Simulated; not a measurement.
# KTaO3: stress in a strained cell

Aim: deform KTaO3 (zz strain of -3 %) and compute stress, forces and field gradients with LAPW, PAW and all-electron datasets made for the crystal.

Program: an electronic-structure code. Level of theory: DFT PBE, scalar-relativistic. These are calculated values, not measurements.

### Step 1. The structure to begin with

The structure is cubic, space group Pm-3m (No. 221). The conventional cell has a = 3.988 Å, b = 3.988 Å, c = 3.988 Å, α = 90.00°, β = 90.00°, γ = 90.00°. Around K (site symmetry m-3m) lie 12 O at 2.82 Å. Ta (site symmetry m-3m) has 6 O at 1.99 Å as nearest neighbours. O (site symmetry 4/mmm) is surrounded by 2 Ta at 1.99 Å and 4 K at 2.82 Å.

Structure file:

```xyz
5
Lattice="3.9883 0.0000 0.0000 0.0000 3.9883 0.0000 0.0000 0.0000 3.9883" Properties=species:S:1:pos:R:3 pbc="T T T"
K     1.9942    1.9942    1.9942
Ta    0.0000    0.0000    0.0000
O     1.9942    0.0000    0.0000
O     0.0000    1.9942    0.0000
O     0.0000    0.0000    1.9942
```

Atoms are numbered in the order of the input: K1, Ta2, O3, O4, O5.

### Step 2. After the deformation

Space group Pm-3m before, P4/mmm after.

### Step 3. LAPW, all electrons

Input file input.yaml:

```yaml
crystal:
  lattice:
    - [3.9883, 0.0, 0.0]
    - [0.0, 3.9883, 0.0]
    - [0.0, 0.0, 3.868651]
  atoms:
    - { symbol: K, position: [0.5, 0.5, 0.5] }
    - { symbol: Ta, position: [0.0, 0.0, 0.0] }
    - { symbol: O, position: [0.5, 0.0, 0.0] }
    - { symbol: O, position: [0.0, 0.5, 0.0] }
    - { symbol: O, position: [0.0, 0.0, 0.5] }
kpoints:
  mp_grid: { grid: [5, 5, 5] }
  band_path:
    path:
      - [0.0, 0.0, 0.0]
      - [0.0, 0.5, 0.0]
      - [0.5, 0.5, 0.0]
      - [0.0, 0.0, 0.0]
      - [0.0, 0.0, 0.5]
      - [0.0, 0.5, 0.5]
      - [0.5, 0.5, 0.5]
      - [0.0, 0.0, 0.5]
      - [0.0, 0.5, 0.0]
    npoints: 5
scf:
  occupations: { method: fermi_dirac, width: 0.01 }
hamiltonian:
  xc: pbe
  pseudopotentials: { kind: all_electron, lapw: { basis_error: 0.0005 } }
output:
  forces: true
  stress: true
  eigenvalues: true
```

Command:

```bash
$ dft run input.yaml --threads 2 --pin off --max-ram 6144MiB --backend cpu --events-out ev --progress --plain --runs-dir out
```

The program printed, shortened:

```text
LAPW: plane waves up to 11.892 Å⁻¹, error target 5.0e-4 eV per atom; small_component_spin mean_spin; O in spheres of 0.821 Å, 8 of its electrons in bands, Dirac shells []; K in spheres of 1.113 Å, 17 of its electrons in bands, Dirac shells []; Ta in spheres of 1.113 Å, 45 of its electrons [...]
Pseudopotentials: kind: all_electron
Pseudopotential: K, LAPW, valence charge 17, Koelling and Harmon's equation, gaussian nucleus
Pseudopotential: Ta, LAPW, valence charge 45, Koelling and Harmon's equation, gaussian nucleus
Pseudopotential: O, LAPW, valence charge 8, Koelling and Harmon's equation, gaussian nucleus
Functional definition: PBE
[...]
Crystal: 5 atoms, lattice volume = 61.537 Å³
Basis set: ecut = 538.7773643598308 eV, 1743 PW (Γ), exchange–correlation at level 2
Bands: 52, of which v1, the nominal top of the filled ones, is band 43 counted from 1 (42 counted from 0)
Symmetry: 16 space group operations
Space group: P4/mmm (ITA 123), of the structure as read, at distance tolerance 3.9e-5 Å
k-points: 18 of 125
[...]
SCF iter   1: F=—  HF=-447110.783581 eV  |F-HF|=—  |Δ(HF+E_count)|=         —  Δρ=1.49e-1  dr2=1.51e1  ethr=1.76e-2  ⟨swp⟩=2.0  Hψ=6020  notcnv=0
[...]
the basis was enlarged: its passes take 466.9 KiB over the memory plan, 2 of 2 planned eigensolver slots
[...]
SCF iter  11: F=-447104.549336 eV  HF=-447104.549336 eV  |F-HF|=4.38e-8  |Δ(HF+E_count)|=   1.92e-7  Δρ=6.67e-6  dr2=2.57e-8  ethr=2.71e-10  ⟨swp⟩=3.0  Hψ=2885  notcnv=0
[...]
NSCF: frozen V_eff on 41 k-points
SCF converged after 11 iterations
Free energy (F): -447104.549336 eV
[...]
E sigma→0 (E₀):  -447104.549336 eV
Fermi energy:    12.354790 eV
[...]
--- Forces (eV/Å), atoms counted from 1 ---
  atom   1  K      0.00000000     0.00000000     0.00000000
  atom   2  Ta    -0.00000000     0.00000000     0.00000000
  atom   3  O     -0.00000000     0.00000000     0.00000000
  atom   4  O      0.00000000     0.00000000     0.00000000
  atom   5  O      0.00000000     0.00000000     0.00000000
[...]
--- Stress (GPa, compression-positive) ---
        8.215165       0.000000       0.000000
        0.000000       8.215165       0.000000
        0.000000       0.000000      21.766993
  P = ⅓ Tr σ = 12.7324 GPa (127.324 kbar)
--- Band table (eV; the first three rows and the last of 18) ---
[...]
```

It took 26 s on 2 threads of Intel Xeon Platinum 8488C (Sapphire Rapids), shared host; peak memory 0.66 GiB.

Result: pressure 12.73 GPa; gap 2.23 eV, indirect from A to Γ.

### Step 4. PAW with frozen cores

Input file input.yaml:

```yaml
crystal:
  lattice:
    - [3.9883, 0.0, 0.0]
    - [0.0, 3.9883, 0.0]
    - [0.0, 0.0, 3.868651]
  atoms:
    - { symbol: K, position: [0.5, 0.5, 0.5] }
    - { symbol: Ta, position: [0.0, 0.0, 0.0] }
    - { symbol: O, position: [0.5, 0.0, 0.0] }
    - { symbol: O, position: [0.0, 0.5, 0.0] }
    - { symbol: O, position: [0.0, 0.0, 0.5] }
kpoints:
  mp_grid: { grid: [5, 5, 5] }
scf:
  occupations: { method: fermi_dirac, width: 0.01 }
hamiltonian:
  xc: pbe
  pseudopotentials: { kind: paw }
output:
  forces: true
  stress: true
  eigenvalues: true
  efg: { contact_densities: true }
```

Command:

```bash
$ dft run input.yaml --threads 2 --pin off --max-ram 6144MiB --backend cpu --events-out ev --progress --plain --runs-dir out
```

The program printed, shortened:

```text
Ta: output.efg is read without spin–orbit coupling, which moves field gradients at and beside such atoms by some per cent and up to a factor of two; PAW files take it under magnetization.noncollinear and magnetization.spin_orbit
[...]
Pseudopotentials: kind: paw
Pseudopotential: K, paw, valence charge 9, recommended cutoff 420 eV (normal)
Pseudopotential: Ta, paw, valence charge 13, recommended cutoff 420 eV (normal)
Pseudopotential: O, paw, valence charge 6, recommended cutoff 420 eV (normal)
Functional definition: PBE
[...]
Crystal: 5 atoms, lattice volume = 61.537 Å³
Basis set: ecut = 420 eV, 1221 PW (Γ), exchange–correlation on 54×54×54 points (8 copies of the dense FFT grid, shifted against one another)
Bands: 25, of which v1, the nominal top of the filled ones, is band 20 counted from 1 (19 counted from 0)
Symmetry: 16 space group operations
[...]
--- Stress (GPa, compression-positive) ---
        8.169405       0.000000       0.000000
        0.000000       8.169405       0.000000
        0.000000       0.000000      21.758601
  P = ⅓ Tr σ = 12.6991 GPa (126.991 kbar)
--- PAW observables at the nuclei: V_zz in 10²¹ V/m², potentials from the cell's mean, atoms counted from 1 ---
  atom   1  K  V_zz =    -0.285330   η = 0.0000   by run symmetry: allowed
            electrostatic potential = -2072.629447 V   contact ρ = 34767.214832 e/Å³
  atom   2  Ta V_zz =   -18.494637   η = 0.0000   by run symmetry: allowed
            electrostatic potential = -14488.149203 V   contact ρ = 8154540.961070 e/Å³
  atom   3  O  V_zz =    +2.351896   η = 0.3226   by run symmetry: allowed
            electrostatic potential = -627.144934 V   contact ρ = 2156.515256 e/Å³
[...]
            electrostatic potential = -627.144934 V   contact ρ = 2156.515256 e/Å³
[...]
            electrostatic potential = -627.072768 V   contact ρ = 2156.626852 e/Å³
--- Band table (eV; the first three rows and the last of 18) ---
[... band rows left out ...]
[...]
```

Run time: 2 s. Hardware: 2 threads of Intel Xeon Platinum 8488C (Sapphire Rapids), shared host; peak memory 0.46 GiB.

In short: pressure 12.70 GPa; gap on the k mesh 2.36 eV (an odd mesh misses the zone boundary); Vzz K1 -0.29 (η = 0.00), Ta2 -18.49 (η = 0.00), O3 2.35 (η = 0.32), O5 0.54 (η = 0.00) (10²¹ V/m²).

### Step 5. All-electron PAW on datasets made for the crystal

input.yaml, as its differences from that of step 4:

```diff
@@ -17,3 +17,3 @@
   xc: pbe
-  pseudopotentials: { kind: paw }
+  pseudopotentials: { kind: all_electron, datasets: crystal }
 output:
```

Command:

```bash
$ dft run input.yaml --threads 2 --pin off --max-ram 6144MiB --backend cpu --events-out ev --progress --plain --runs-dir out
```

The program printed, shortened:

```text
[...]
Ta: output.efg is read without spin–orbit coupling, which moves field gradients at and beside such atoms by some per cent and up to a factor of two; PAW files take it under magnetization.noncollinear and magnetization.spin_orbit
[...]
Pseudopotentials: kind: all_electron
Pseudopotential: K, paw, valence charge 9, recommended cutoff 560 eV (normal), Koelling and Harmon's equation, gaussian nucleus
Pseudopotential: Ta, paw, valence charge 27, recommended cutoff 560 eV (normal), Koelling and Harmon's equation, gaussian nucleus
Pseudopotential: O, paw, valence charge 6, recommended cutoff 560 eV (normal), Koelling and Harmon's equation, gaussian nucleus
Functional definition: PBE
[...]
Crystal: 5 atoms, lattice volume = 61.537 Å³
Basis set: ecut = 560 eV, 1863 PW (Γ), exchange–correlation on 64×64×60 points (8 copies of the dense FFT grid, shifted against one another)
[...]
--- Stress (GPa, compression-positive) ---
        8.214908       0.000000       0.000000
        0.000000       8.214908       0.000000
        0.000000       0.000000      21.766912
  P = ⅓ Tr σ = 12.7322 GPa (127.322 kbar)
--- PAW observables at the nuclei: V_zz in 10²¹ V/m², potentials from the cell's mean, atoms counted from 1 ---
  atom   1  K  V_zz =    -0.278017   η = 0.0000   by run symmetry: allowed
            electrostatic potential = -2072.570161 V   contact ρ = 34807.603394 e/Å³
  atom   2  Ta V_zz =   -17.197783   η = 0.0000   by run symmetry: allowed
            electrostatic potential = -14488.009358 V   contact ρ = 8150674.948531 e/Å³
  atom   3  O  V_zz =    +2.241306   η = 0.3356   by run symmetry: allowed
            electrostatic potential = -627.167064 V   contact ρ = 2157.032960 e/Å³
[...]
            electrostatic potential = -627.167064 V   contact ρ = 2157.032960 e/Å³
[...]
            electrostatic potential = -627.075182 V   contact ρ = 2157.145472 e/Å³
--- Band table (eV; the first three rows and the last of 18) ---
[...]
```

Run time: 7.2 s. Hardware: 2 threads of Intel Xeon Platinum 8488C (Sapphire Rapids), shared host; peak memory 0.8 GiB.

This run gives: pressure 12.73 GPa; gap on the k mesh 2.37 eV (an odd mesh misses the zone boundary); Vzz K1 -0.28 (η = 0.00), Ta2 -17.20 (η = 0.00), O3 2.24 (η = 0.34), O5 0.45 (η = 0.00) (10²¹ V/m²).

### Step 6. Side by side

Stress (GPa, compression positive):

| method | xx | yy | zz | yz | xz | xy |
| --- | --- | --- | --- | --- | --- | --- |
| LAPW | 8.22 | 8.22 | 21.77 | 0.00 | 0.00 | 0.00 |
| PAW | 8.17 | 8.17 | 21.76 | 0.00 | 0.00 | 0.00 |
| crystal datasets | 8.21 | 8.21 | 21.77 | 0.00 | 0.00 | 0.00 |

| method | pressure (GPa) | gap on the k mesh (eV) | Vzz K1 (10²¹ V/m²) | Vzz Ta2 (10²¹ V/m²) | Vzz O3 (10²¹ V/m²) | SCF cycles, all passes |
| --- | --- | --- | --- | --- | --- | --- |
| LAPW | 12.73 | 2.37 | – | – | – | 11 |
| PAW | 12.70 | 2.36 | -0.29 | -18.49 | 2.35 | 6 |
| crystal datasets | 12.73 | 2.37 | -0.28 | -17.20 | 2.24 | 11 |

### Step 7. Summary of results

```
                                 quantity                                              value
                                 pressure  LAPW 12.73, PAW 12.70, crystal datasets 12.73 GPa
largest shear or deviatoric stress (LAPW)                                           9.03 GPa
```

The largest part of the stress beyond the pressure is 9.03 GPa in size, in the zz component; the atoms are carried along and not relaxed. No run of the undeformed cell stands beside it, so the pressure holds what the given cell had before the change. PAW: stress within 0.05 GPa of LAPW. Crystal datasets: stress within 0.01 GPa of LAPW. Spin-orbit coupling is left out, though the cell holds Ta; in elements this heavy it can shift bands and gaps by tenths of an eV.

These are semilocal Kohn-Sham gaps, which aren't the measured quantity. Such gaps usually fall short of the measured ones.
